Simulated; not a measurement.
# CH5B2F: one molecule under many settings

Aim: run CH5B2F under a spread of inputs, and see what each costs and gives.

Program: an electronic-structure code, Gaussian basis. Level of theory: the settings change from run to run. These are calculated values, not measurements.

## Step 1: The molecule

The structure was relaxed beforehand with PBE0-D4 in a triple-zeta def2 set.

SMILES `BCBF`, 9 atoms, charge 0, spin multiplicity 1.

Atoms are counted from 1 here; the program's logs count them from 0.

Bond lengths: B1–C2 1.549 Å, B1–H5 1.198 Å, B1–H6 1.196 Å, C2–B3 1.558 Å, C2–H7 1.102 Å, C2–H8 1.091 Å, B3–F4 1.325 Å, B3–H9 1.199 Å. Angles: C2–B1–H5 120.0°, C2–B1–H6 121.3°, H5–B1–H6 118.7°, B1–C2–B3 109.3°, B1–C2–H7 105.8°, B1–C2–H8 114.7°, B3–C2–H7 102.7°, B3–C2–H8 112.0°, H7–C2–H8 111.5°, C2–B3–F4 119.9°, C2–B3–H9 123.3°, F4–B3–H9 116.8°.

## Step 2: B97/aug-cc-pVDZ

Set apart from the defaults: charge -1, multiplicity 2, density fitting with cc-pVTZ-jkfit, finite nuclei, a point charge of -1.00 e beside it, the search for lower states set to light.

in.yaml reads:

```yaml
crystal:
  periodic: [false, false, false]
  atoms:
    - {symbol: B, position_ang: [-0.655610, 1.127690, 0.063914]}
    - {symbol: C, position_ang: [0.111219, -0.103909, 0.608045]}
    - {symbol: B, position_ang: [0.540729, -1.011839, -0.583218]}
    - {symbol: F, position_ang: [-0.019920, -2.201730, -0.742285]}
    - {symbol: H, position_ang: [-0.093957, 1.922086, -0.634498]}
    - {symbol: H, position_ang: [-1.815335, 1.293931, 0.306193]}
    - {symbol: H, position_ang: [1.074310, 0.282961, 0.978532]}
    - {symbol: H, position_ang: [-0.417824, -0.664976, 1.379182]}
    - {symbol: H, position_ang: [1.364788, -0.690515, -1.392864]}
basis:
  gaussian: {orbitals: aug-cc-pVDZ, fitting: {mean_field: cc-pVTZ-jkfit}, nuclear_model: gaussian, point_charges: [{charge: -1.00, position_ang: [5.635, 0.752, 0.322]}]}
total_charge: -1
magnetization: {spin_polarized: true, initial_magnetization: 1}
hamiltonian: {xc: {name: B97}}
scf: {lower_state_search: light}
```

Launch:

```sh
dft run in.yaml --threads 2 --pin off --events-out ev --progress --plain --max-ram 4352MiB
```

Standard output:

```text
Functional definition: B97
  name "B97"
  cite "Becke, J. Chem. Phys. 107, 8554 (1997) doi:10.1063/1.475007"
  parameter cx = 0.1943
  parameter cx0 = 0.8094
  parameter cx1 = 0.5073
  parameter cx2 = 0.7481
  parameter css0 = 0.1737
  parameter css1 = 2.3487
  parameter css2 = -2.4868
  parameter cos0 = 0.9454
  parameter cos1 = 0.7471
  parameter cos2 = -4.5961
  exchange = spin_sum(e_x_unif_s*poly(b97_u_x, cx0, cx1, cx2)) + cx*exact_x
  correlation = spin_sum(e_c_pw_same_spin*poly(b97_u_same, css0, css1, css2))
      + integral(e_c_pw_opposite_spin*poly(b97_u_opposite, cos0, cos1, cos2))
466 factors; integrals over basis functions are off by at most 2.2e-1 eV
mean field evaluation 1: about -5177.6779 eV, gradient 3.7e1 eV
mean field evaluation 2: about -5146.0942 eV, gradient 7.4e1 eV
mean field evaluation 4: about -5185.3511 eV, gradient 7.4e0 eV
mean field evaluation 8: about -5185.7316 eV, gradient 5.7e-1 eV
mean field evaluation 16: about -5185.9033 eV, gradient 4.0e-1 eV
mean field evaluation 32: about -5184.9343 eV, gradient 8.1e0 eV
mean field evaluation 64: about -5185.6981 eV, gradient 2.5e0 eV
mean field -5185.95520227 eV, -190.5803385166 hartree, gradient 5.9e-6 eV, S^2 0.750054; 10 other end points of the search recorded, 0 dependent functions left out
reference -5185.95527515 eV, -190.5803411949 hartree; 16, 15 occupied and 121, 122 virtual orbitals, 466 factors
Total energy: -5185.95527515 eV, -190.5803411949 hartree
```

It took 24 s on 2 threads of Arm Neoverse V2, shared host.

⟨S²⟩ 0.750.

## Step 3: HSE06/6-31G

This run has a point charge of 0.50 e beside it, D3(BJ) dispersion.

Edit in.yaml of step 2 so:

```diff
@@ -13,6 +13,3 @@
 basis:
-  gaussian: {orbitals: aug-cc-pVDZ, fitting: {mean_field: cc-pVTZ-jkfit}, nuclear_model: gaussian, point_charges: [{charge: -1.00, position_ang: [5.635, 0.752, 0.322]}]}
-total_charge: -1
-magnetization: {spin_polarized: true, initial_magnetization: 1}
-hamiltonian: {xc: {name: B97}}
-scf: {lower_state_search: light}
+  gaussian: {orbitals: 6-31G, point_charges: [{charge: 0.50, position_ang: [5.752, -0.759, 0.339]}]}
+hamiltonian: {xc: {name: HSE06}, dispersion: d3bj}
```

The command is unchanged.

Standard output:

```text
Functional definition: HSE06
  name "HSE06"
  cite "Heyd, Scuseria & Ernzerhof, J. Chem. Phys. 118, 8207 (2003) doi:10.1063/1.1564060"
  cite "Krukau, Vydrov, Izmaylov & Scuseria, J. Chem. Phys. 125, 224106 (2006) doi:10.1063/1.2404663"
  cite "Heyd & Scuseria, J. Chem. Phys. 120, 7274 (2004) doi:10.1063/1.1668634"
  cite "Ernzerhof & Perdew, J. Chem. Phys. 109, 3313 (1998) doi:10.1063/1.476928"
  cite "Perdew, Burke & Ernzerhof, Phys. Rev. Lett. 77, 3865 (1996) doi:10.1103/PhysRevLett.77.3865"
  parent pbe
  parameter a = 0.25
  parameter omega = 0.11/bohr
  # The whole range is PBE's own exchange, as in plane waves. The composition of these papers is wPBEh.
  exchange = pbe_x - a*pbe_x_sr(omega) + a*exact_x_sr(omega)
  correlation = pbe_c
614 factors; integrals over basis functions are off by at most 2.4e-4 eV
98 factors; integrals over basis functions are off by at most 3.2e-7 eV
mean field evaluation 1: about -5177.7016 eV, gradient 4.0e1 eV
mean field evaluation 2: about -5176.5182 eV, gradient 4.5e1 eV
mean field evaluation 4: about -5181.2354 eV, gradient 2.4e0 eV
mean field evaluation 8: about -5181.2283 eV, gradient 4.9e-2 eV
mean field -5181.22835632 eV, -190.4066301320 hartree, gradient 6.7e-5 eV, S^2 0.000000; 0 other end points of the search recorded, 0 dependent functions left out
reference -5181.22838036 eV, -190.4066310155 hartree; 15, 15 occupied and 31, 31 virtual orbitals, 614 factors
Total energy: -5181.30972135 eV, -190.4096202418 hartree
```

It took 0.65 s on 2 threads of Arm Neoverse V2, shared host.

## Step 4: B3LYP5/def2-SVPD

Options: charge +1, multiplicity 2.

Edit in.yaml of step 3 so:

```diff
@@ -13,3 +13,6 @@
 basis:
-  gaussian: {orbitals: 6-31G, point_charges: [{charge: 0.50, position_ang: [5.752, -0.759, 0.339]}]}
-hamiltonian: {xc: {name: HSE06}, dispersion: d3bj}
+  gaussian: {orbitals: def2-SVPD}
+total_charge: 1
+magnetization: {spin_polarized: true, initial_magnetization: 1}
+hamiltonian: {xc: {name: B3LYP5}}
+output: {forces: true}
```

Same command.

Standard output:

```text
Functional definition: B3LYP5
  name "B3LYP5"
  cite "Stephens, Devlin, Chabalowski & Frisch, J. Phys. Chem. 98, 11623 (1994) doi:10.1021/j100096a001"
  cite "Becke, Phys. Rev. A 38, 3098 (1988) doi:10.1103/PhysRevA.38.3098"
  cite "Lee, Yang & Parr, Phys. Rev. B 37, 785 (1988) doi:10.1103/PhysRevB.37.785"
  cite "Vosko, Wilk & Nusair, Can. J. Phys. 58, 1200 (1980) doi:10.1139/p80-159"
  parameter a0 = 0.2
  parameter ax = 0.72
  parameter ac = 0.81
  exchange = (1 - a0 - ax)*slater_x + ax*b88_x + a0*exact_x
  correlation = (1 - ac)*vwn5_c + ac*lyp_c
992 factors; their error is unknown
mean field evaluation 1: about -5157.9633 eV, gradient 5.6e1 eV
mean field evaluation 2: about -5084.1289 eV, gradient 1.3e2 eV
mean field evaluation 4: about -5170.9759 eV, gradient 9.2e0 eV
mean field evaluation 8: about -5171.4306 eV, gradient 7.2e-1 eV
mean field evaluation 16: about -5171.4370 eV, gradient 1.4e-3 eV
mean field -5171.43695275 eV, -190.0468026877 hartree, gradient 4.7e-5 eV, S^2 0.755018; 2 other end points of the search recorded, 0 dependent functions left out
the calculation of the forces begins
reference -5171.43720087 eV, -190.0468118058 hartree; 15, 14 occupied and 108, 109 virtual orbitals, 992 factors
Total energy: -5171.43720087 eV, -190.0468118058 hartree
Atom 0 at    -0.655610     1.127690     0.063914 Å, force     1.946048    -0.285923    -0.649357 eV/Å
Atom 1 at     0.111219    -0.103909     0.608045 Å, force    -0.555595     1.697593     0.561404 eV/Å
Atom 2 at     0.540729    -1.011839    -0.583218 Å, force    -1.659428    -3.242907    -0.767190 eV/Å
Atom 3 at    -0.019920    -2.201730    -0.742285 Å, force     0.698859     1.380787     0.120228 eV/Å
Atom 4 at    -0.093957     1.922086    -0.634498 Å, force    -0.404520     0.384956    -0.344156 eV/Å
Atom 5 at    -1.815335     1.293931     0.306193 Å, force    -0.870933     0.180738     0.548383 eV/Å
Atom 6 at     1.074310     0.282961     0.978532 Å, force     0.071270     0.561028     0.580717 eV/Å
Atom 7 at    -0.417824    -0.664976     1.379182 Å, force     0.083656    -1.158489     0.120391 eV/Å
Atom 8 at     1.364788    -0.690515    -1.392864 Å, force     0.690642     0.482215    -0.170421 eV/Å
Dipole moment:     0.078404     0.706943     0.215966 e Å
```

Wall time 3.9 s (2 threads of Arm Neoverse V2, shared host).

Largest force 3.723 eV/Å, ⟨S²⟩ 0.755.

## Step 5: B2GP-PLYP/def2-SVPD

Edit in.yaml of step 4 so:

```diff
@@ -14,5 +14,3 @@
   gaussian: {orbitals: def2-SVPD}
-total_charge: 1
-magnetization: {spin_polarized: true, initial_magnetization: 1}
-hamiltonian: {xc: {name: B3LYP5}}
+hamiltonian: {xc: {name: B2GP-PLYP}}
 output: {forces: true}
```

Launched as before.

Standard output:

```text
Functional definition: B2GP-PLYP
  name "B2GP-PLYP"
  cite "Karton, Tarnopolsky, Lamère, Schatz & Martin, J. Phys. Chem. A 112, 12868 (2008) doi:10.1021/jp801805p"
  cite "Becke, Phys. Rev. A 38, 3098 (1988) doi:10.1103/PhysRevA.38.3098"
  cite "Lee, Yang & Parr, Phys. Rev. B 37, 785 (1988) doi:10.1103/PhysRevB.37.785"
  parameter a = 0.65
  parameter c = 0.36
  exchange = (1 - a)*b88_x + a*exact_x
  correlation = (1 - c)*lyp_c + c*(mp2_os + mp2_ss)
1216 factors; integrals over basis functions are off by at most 9.8e-4 eV
mean field evaluation 1: about -5170.5935 eV, gradient 3.5e1 eV
mean field evaluation 2: about -5170.5936 eV, gradient 3.5e1 eV
mean field evaluation 4: about -5173.2380 eV, gradient 3.0e0 eV
mean field evaluation 8: about -5173.2574 eV, gradient 1.1e-1 eV
mean field evaluation 16: about -5173.2575 eV, gradient 2.5e-5 eV
mean field -5173.25746654 eV, -190.1137053356 hartree, gradient 2.1e-6 eV, S^2 0.000000; 0 other end points of the search recorded, 0 dependent functions left out
4 core orbitals not correlated: weight in the atoms' cores, before any rotation towards them, 1.000 or more for the frozen orbitals, at most 0.000 for the correlated occupied ones
reference -5173.25759811 eV, -190.1137101707 hartree; 11, 11 occupied and 108, 108 virtual orbitals, 1216 factors
second order -16.05913092 eV of doubles, -0.00000000 eV of singles
the calculation of the forces begins
Total energy: -5179.03888524 eV, -190.3261685541 hartree
Atom 0 at    -0.655610     1.127690     0.063914 Å, force    -0.094585     0.109992    -0.014588 eV/Å
Atom 1 at     0.111219    -0.103909     0.608045 Å, force     0.060667    -0.081085    -0.031084 eV/Å
Atom 2 at     0.540729    -1.011839    -0.583218 Å, force     0.221979     0.340195     0.010329 eV/Å
Atom 3 at    -0.019920    -2.201730    -0.742285 Å, force    -0.212721    -0.428994    -0.051110 eV/Å
Atom 4 at    -0.093957     1.922086    -0.634498 Å, force     0.049069     0.065639    -0.058393 eV/Å
Atom 5 at    -1.815335     1.293931     0.306193 Å, force    -0.091112     0.019975     0.011742 eV/Å
Atom 6 at     1.074310     0.282961     0.978532 Å, force     0.106631     0.047196     0.066645 eV/Å
Atom 7 at    -0.417824    -0.664976     1.379182 Å, force    -0.065663    -0.080300     0.101536 eV/Å
Atom 8 at     1.364788    -0.690515    -1.392864 Å, force     0.025735     0.007381    -0.035076 eV/Å
Dipole moment:     0.130570     0.146701     0.164586 e Å
```

Run time: 6.5 s. Hardware: 2 threads of Arm Neoverse V2, shared host; peak memory 0.46 GiB.

Largest force 0.482 eV/Å, dipole 1.23 D.

## Step 6: PBE-QIDH/cc-pVDZ

Edit in.yaml of step 5 so:

```diff
@@ -13,4 +13,4 @@
 basis:
-  gaussian: {orbitals: def2-SVPD}
-hamiltonian: {xc: {name: B2GP-PLYP}}
+  gaussian: {orbitals: cc-pVDZ}
+hamiltonian: {xc: {name: PBE-QIDH}}
 output: {forces: true}
```

Same command.

Standard output:

```text
Functional definition: PBE-QIDH
  name "PBE-QIDH"
  cite "Brémond, Sancho-García, Pérez-Jiménez & Adamo, J. Chem. Phys. 141, 031101 (2014) doi:10.1063/1.4890314"
  cite "Perdew, Burke & Ernzerhof, Phys. Rev. Lett. 77, 3865 (1996) doi:10.1103/PhysRevLett.77.3865"
  parameter a = 3^(-1/3)
  parameter c = 1/3
  exchange = (1 - a)*pbe_x + a*exact_x
  correlation = (1 - c)*pbe_c + c*(mp2_os + mp2_ss)
736 factors; integrals over basis functions are off by at most 9.1e-4 eV
mean field evaluation 1: about -5173.8498 eV, gradient 3.2e1 eV
mean field evaluation 2: about -5173.8492 eV, gradient 3.2e1 eV
mean field evaluation 4: about -5176.0870 eV, gradient 2.6e0 eV
mean field evaluation 8: about -5176.1030 eV, gradient 3.2e-2 eV
mean field evaluation 16: about -5176.1030 eV, gradient 6.6e-6 eV
mean field -5176.10303308 eV, -190.2182779771 hartree, gradient 1.9e-6 eV, S^2 0.000000; 0 other end points of the search recorded, 0 dependent functions left out
4 core orbitals not correlated: weight in the atoms' cores, before any rotation towards them, 1.000 or more for the frozen orbitals, at most 0.000 for the correlated occupied ones
reference -5176.10304326 eV, -190.2182783512 hartree; 11, 11 occupied and 66, 66 virtual orbitals, 736 factors
second order -15.15802261 eV of doubles, -0.00000000 eV of singles
the calculation of the forces begins
Total energy: -5181.15571747 eV, -190.4039607034 hartree
Atom 0 at    -0.655610     1.127690     0.063914 Å, force    -0.015759    -0.001897     0.003912 eV/Å
Atom 1 at     0.111219    -0.103909     0.608045 Å, force     0.080143    -0.074243    -0.015350 eV/Å
Atom 2 at     0.540729    -1.011839    -0.583218 Å, force     0.098890     0.366708     0.095698 eV/Å
Atom 3 at    -0.019920    -2.201730    -0.742285 Å, force    -0.198141    -0.462749    -0.064204 eV/Å
Atom 4 at    -0.093957     1.922086    -0.634498 Å, force     0.087497     0.118843    -0.106320 eV/Å
Atom 5 at    -1.815335     1.293931     0.306193 Å, force    -0.170915     0.033604     0.033571 eV/Å
Atom 6 at     1.074310     0.282961     0.978532 Å, force     0.098701     0.045686     0.047283 eV/Å
Atom 7 at    -0.417824    -0.664976     1.379182 Å, force    -0.075047    -0.071592     0.092802 eV/Å
Atom 8 at     1.364788    -0.690515    -1.392864 Å, force     0.094629     0.045641    -0.087392 eV/Å
Dipole moment:     0.123708     0.119545     0.163113 e Å
```

Run time: 3.1 s. Hardware: 2 threads of Arm Neoverse V2, shared host.

Largest force 0.507 eV/Å, dipole 1.14 D.

(Part 1 of 2 ends here.)
